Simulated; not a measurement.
# ZnO: response to strain, part 2 of 2

ZnO is deformed so: equal xx and yy strain of -3 %. What stress and forces result, by LAPW, PAW and all-electron datasets made for the crystal?

DFT PBE; a database cell (COD). «Crystal datasets» are all-electron PAW datasets made for this crystal. The steps go on from the part before.

## (5) Datasets made for this crystal

Contents of input.yaml:

```yaml
crystal:
  lattice:
    - [3.1519167622, 0.0, 0.0]
    - [-1.575958381, 2.7296399866, 0.0]
    - [0.0, 0.0, 5.2038]
  atoms:
    - { symbol: Zn, position: [0.3333333333, 0.6666666667, 0.0] }
    - { symbol: Zn, position: [0.6666666667, 0.3333333333, 0.5] }
    - { symbol: O, position: [0.3333333333, 0.6666666667, 0.3821] }
    - { symbol: O, position: [0.6666666667, 0.3333333333, 0.8821] }
kpoints:
  mp_grid: { grid: [11, 11, 6] }
scf:
  occupations: { method: fermi_dirac, width: 0.02 }
hamiltonian:
  xc: pbe
  pseudopotentials: { kind: all_electron, datasets: crystal }
output:
  forces: true
  stress: true
  eigenvalues: true
  efg: { contact_densities: true }
```

The run is started by

```bash
dft run input.yaml --threads 1 --pin off --max-ram 4096MiB --backend cpu --events-out ev --progress --plain --runs-dir out
```

Output:

```text
hamiltonian.pseudopotentials.datasets: crystal makes datasets for this crystal and solves the spheres of its atoms anew in each pass: cutoff 500.0 eV, the density's 2000.0 eV; for an error of 0.50 meV an atom under PBE, 2.0 meV for the cell; an energy difference from a run of another recipe may be off by several times the error for the cell, under r2SCAN by more, where some 0.1 meV an atom stays at smaller errors; O in spheres of 0.878 Å, 6 of its electrons in bands; Zn in spheres of 1.037 Å, 12 of its electrons in bands, 8 on its site; only band paths and densities of states list, in semicore columns, the levels of the semicore shells that are solved separately: 3s of Zn, 3p of Zn
Engine: dft
Pseudopotentials: kind: all_electron
Pseudopotential: Zn, paw, valence charge 20, recommended cutoff 500 eV (normal), Koelling and Harmon's equation, gaussian nucleus
Pseudopotential: O, paw, valence charge 6, recommended cutoff 500 eV (normal), Koelling and Harmon's equation, gaussian nucleus
Functional definition: PBE
  parameter kappa = 0.804
  parameter beta = 0.06672455060314922
  exchange = pbe_x(kappa = kappa, mu = beta*pi^2/3)
  correlation = pbe_c(beta = beta)
Crystal: 4 atoms, lattice volume = 44.771 Å³
Basis set: ecut = 500 eV, 1123 PW (Γ), exchange–correlation on 48×48×80 points (8 copies of the dense FFT grid, shifted against one another)
Bands: 22, of which v1, the nominal top of the filled ones, is band 18 counted from 1 (17 counted from 0)
Symmetry: 12 space group operations
Space group: P63mc (ITA 186), of the structure as read, at distance tolerance 3.6e-5 Å
k-points: 64 of 726 (time reversal used)
Non-local potential: Zn, projectors of the file, l = 0: 1, l = 1: 1, l = 2: 2
Non-local potential: O, projectors of the file, l = 0: 1, l = 1: 2
PAW form: soft (Blöchl's): semilocal exchange-correlation on the pseudo side does not see the compensation charge
PAW one-centre angular grid: Zn, 590 points (default); XC on its mesh's 1831 points in the sphere
PAW one-centre angular grid: O, 110 points (default); XC on its mesh's 1901 points in the sphere
Initial density: superposition of atomic densities (neutral atoms: chi_scale 0, normalization atom)
Initial wavefunctions: pseudopotential atomic-orbital guess
Functional: x = pbe(κ = 0.804, μ = 0.2195149727645171), c = pbe(β = 0.06672455060314922)
iter 1 solved again at ethr=3.18e-2 eV; its pass at ethr=1.00e-1 eV (dr2=1.15e1 eV) is discarded
SCF iter   1: F=—  HF=-101846.478701 eV  |F-HF|=—  |Δ(HF+E_count)|=         —  Δρ=1.61e-1  dr2=1.16e1  ethr=3.18e-2  ⟨swp⟩=2.0  Hψ=7188  notcnv=0
preconditioner: auto → Resta (q_TF=auto, 2.631 Å⁻¹)  ε∞=7.5  [insulator: Δε(μ)=1.613 eV  Ē_g=13.082 eV  σ=0.020 eV  W_gap=1.00  n_scr=22 (ndim 8)  ℏωp=33.3 eV  f_vac=0.000  D(μ)=0.00/eV (n_scr^D=0)  ε∞_Penn≈7.5]
iter 2 solved again at ethr=1.53e-3 eV; its pass at ethr=3.18e-2 eV (dr2=5.50e-1 eV) is discarded
SCF iter   2: F=—  HF=-101843.491101 eV  |F-HF|=—  |Δ(HF+E_count)|=    2.99e0  Δρ=4.44e-2  dr2=5.45e-1  ethr=1.53e-3  ⟨swp⟩=2.4  Hψ=6157  notcnv=0  defer=6
SCF iter   3: F=—  HF=-101843.371763 eV  |F-HF|=—  |Δ(HF+E_count)|=   1.19e-1  Δρ=2.58e-2  dr2=2.00e-1  ethr=1.51e-3  ⟨swp⟩=2.0  Hψ=2819  notcnv=0  defer=3
SCF iter   4: F=—  HF=-101843.373950 eV  |F-HF|=—  |Δ(HF+E_count)|=   2.19e-3  Δρ=1.36e-2  dr2=4.61e-2  ethr=5.57e-4  ⟨swp⟩=3.4  Hψ=4490  notcnv=0  defer=4
SCF iter   5: F=—  HF=-101843.346986 eV  |F-HF|=—  |Δ(HF+E_count)|=   2.70e-2  Δρ=3.38e-3  dr2=3.91e-3  ethr=1.28e-4  ⟨swp⟩=3.0  Hψ=3918  notcnv=0  defer=2
SCF iter   6: F=—  HF=-101843.351281 eV  |F-HF|=—  |Δ(HF+E_count)|=   4.29e-3  Δρ=1.04e-3  dr2=3.90e-4  ethr=1.09e-5  ⟨swp⟩=3.0  Hψ=3052  notcnv=0  defer=2
SCF iter   7: F=—  HF=-101843.351453 eV  |F-HF|=—  |Δ(HF+E_count)|=   1.73e-4  Δρ=3.98e-4  dr2=5.72e-5  ethr=1.08e-6  ⟨swp⟩=3.0  Hψ=3646  notcnv=0  defer=1
SCF iter   8: F=—  HF=-101843.351559 eV  |F-HF|=—  |Δ(HF+E_count)|=   1.05e-4  Δρ=6.64e-5  dr2=1.62e-6  ethr=1.59e-7  ⟨swp⟩=3.0  Hψ=3480  notcnv=0
SCF iter   9: F=-101843.351560 eV  HF=-101843.351560 eV  |F-HF|=1.62e-8  |Δ(HF+E_count)|=   1.57e-6  Δρ=1.77e-5  dr2=9.33e-8  ethr=4.51e-9  ⟨swp⟩=3.0  Hψ=3115  notcnv=0
SCF 1 converged in 9 iterations: F = -101843.351560 eV  dr2 = 9.33e-8
  Residual-converged pass: ⟨swp⟩=3.6  Hψ=3649  notcnv=0  max |occ|·‖R‖ = 6.7e-6 eV (tolerance 6.7e-6 eV)  dr2=9.06e-8  dr2_onsite=5.79e-8  max |Δocc| = 6.8e-16
SCF converged after 9 iterations
Free energy (F): -101843.351560 eV
Harris-Foulkes:  -101843.351560 eV  (|F-HF|=1.62e-8)
Internal energy: -101843.351560 eV  (E = F + TS)
E sigma→0 (E₀):  -101843.351560 eV
Past the cutoff: the bands carry plane waves up to 1.75 times it, of which those up to 1.5 times it add -0.000127 eV an atom, each by itself; the spheres take 0.000173 eV an atom off the energy for waves past 1.75 times it
By the cutoff:   a pressure is off by up to 0.007 GPa (1.2 times the spheres' own share and the shells' term, over an atom's volume, and 0.004 GPa: a bound that held against runs at twice the plane waves)
Past the cutoffs: a stress includes 0.0030 GPa for waves and charges beyond them, in addition to the slope of what the spheres take
In the spheres:  the bands' charges fall short by 6.1e-7 e at most (sound up to 1e-3), those of shells solved beside the bands by 1.8e-7 e (sound up to 5e-4)
Fermi energy:    10.613647 eV
--- Per-component energies (eV) ---
  The terms above E_closure are by the made datasets' own strengths, without shells solved beside the bands.
--- Forces (eV/Å), atoms counted from 1 ---
  atom   1  Zn     0.00000000     0.00000000     0.37622463
  atom   2  Zn    -0.00000000    -0.00000000     0.37622463
  atom   3  O      0.00000000    -0.00000000    -0.37621641
  atom   4  O      0.00000000     0.00000000    -0.37621641
  max |Σ_I F_I| component: 1.64e-5 eV/Å
--- Stress (GPa, compression-positive) ---
       18.350679       0.000000      -0.000000
       -0.000000      18.350679       0.000000
       -0.000000       0.000000      10.117068
  P = ⅓ Tr σ = 15.6061 GPa (156.061 kbar)
  It holds what live shells' own plane waves past their cutoff add
--- PAW observables at the nuclei: V_zz in 10²¹ V/m², potentials from the cell's mean, atoms counted from 1 ---
  atom   1  Zn V_zz =    +2.238049   η = 0.0000   by run symmetry: allowed
            electrostatic potential = -3945.742878 V   contact ρ = 166664.005990 e/Å³
  atom   2  Zn V_zz =    +2.238049   η = 0.0000   by run symmetry: allowed
            electrostatic potential = -3945.742878 V   contact ρ = 166664.005990 e/Å³
  atom   3  O  V_zz =    +0.083884   η = 0.0000   by run symmetry: allowed
            electrostatic potential = -624.820069 V   contact ρ = 2156.892188 e/Å³
  atom   4  O  V_zz =    +0.083884   η = 0.0000   by run symmetry: allowed
            electrostatic potential = -624.820069 V   contact ρ = 2156.892188 e/Å³
--- Band table (eV; the first three rows and the last of 64) ---
  k-point 0: bands = ["-8.4489", "-7.6748", "3.9942", "4.0697", "4.0697", "4.1837", "4.2554", "4.2554", "5.4752", "5.4752", "5.6954", "5.6954", "6.0406", "9.3979", "9.3979", "9.9702", "10.1749", "10.1749", "11.0340", "15.6950"]
  k-point 1: bands = ["-8.4001", "-7.7299", "3.9272", "4.0770", "4.0770", "4.1270", "4.2373", "4.2373", "5.4946", "5.4946", "5.6859", "5.6859", "6.3154", "9.4312", "9.4504", "9.4504", "10.1236", "10.1236", "11.6582", "15.4099"]
  k-point 2: bands = ["-8.2647", "-7.8780", "3.8485", "3.9952", "4.1004", "4.1004", "4.1924", "4.1924", "5.5445", "5.5445", "5.6557", "5.6557", "6.9725", "8.6164", "9.5937", "9.5937", "9.9827", "9.9827", "12.6794", "14.6924"]
  k-point 63: bands = ["-7.4678", "-7.4678", "4.0211", "4.0211", "4.3281", "4.3281", "4.9154", "4.9154", "5.4955", "5.4955", "6.0382", "6.0382", "6.2644", "6.2644", "7.3249", "7.3249", "8.7110", "8.7110", "17.7099", "17.7099"]
```

Wall time 25 s (1 thread of Intel Xeon Platinum 8488C (Sapphire Rapids), shared host); peak memory 0.97 GiB.

This run gives: pressure 15.61 GPa; gap on the k mesh 0.86 eV; largest force 0.376 eV/Å; Vzz Zn1 2.24 (η = 0.00), O3 0.08 (η = 0.00) (10²¹ V/m²).

## (6) Side by side

Stress (GPa, compression positive):

| method | xx | yy | zz | yz | xz | xy |
| --- | --- | --- | --- | --- | --- | --- |
| LAPW | 18.35 | 18.35 | 10.12 | 0.00 | 0.00 | 0.00 |
| PAW | 18.45 | 18.45 | 10.23 | 0.00 | 0.00 | 0.00 |
| crystal datasets | 18.35 | 18.35 | 10.12 | 0.00 | 0.00 | 0.00 |

Forces (eV/Å):

| atom | LAPW x | LAPW y | LAPW z | PAW x | PAW y | PAW z | crystal datasets x | crystal datasets y | crystal datasets z |
| --- | --- | --- | --- | --- | --- | --- | --- | --- | --- |
| Zn1 | 0.000 | 0.000 | 0.376 | 0.000 | 0.000 | 0.375 | 0.000 | 0.000 | 0.376 |
| Zn2 | 0.000 | 0.000 | 0.376 | 0.000 | 0.000 | 0.375 | 0.000 | 0.000 | 0.376 |
| O3 | 0.000 | 0.000 | -0.376 | 0.000 | 0.000 | -0.375 | 0.000 | 0.000 | -0.376 |
| O4 | 0.000 | 0.000 | -0.376 | 0.000 | 0.000 | -0.375 | 0.000 | 0.000 | -0.376 |

```
          method  pressure (GPa)  gap on the k mesh (eV)  largest force (eV/Å)  Vzz Zn1 (10²¹ V/m²)  Vzz O3 (10²¹ V/m²)  SCF cycles, all passes
            LAPW           15.61                    0.86                 0.376                    –                   –                       9
             PAW           15.71                    0.84                 0.375                 2.23                0.08                       6
crystal datasets           15.61                    0.86                 0.376                 2.24                0.08                       9
```

## (7) Outcome

This closing draws on all 2 parts.

| quantity | value |
| --- | --- |
| pressure | LAPW 15.61, PAW 15.71, crystal datasets 15.61 GPa |
| largest shear or deviatoric stress (LAPW) | 5.49 GPa |

In words: The largest part of the stress beyond the pressure is 5.49 GPa in size, in the zz component; the atoms are carried along and not relaxed. No run of the undeformed cell stands beside it, so the pressure holds what the given cell had before the change. PAW: stress within 0.11 GPa of LAPW, forces within 1 meV/Å. Crystal datasets: stress within 0.01 GPa of LAPW, forces within 1 meV/Å.
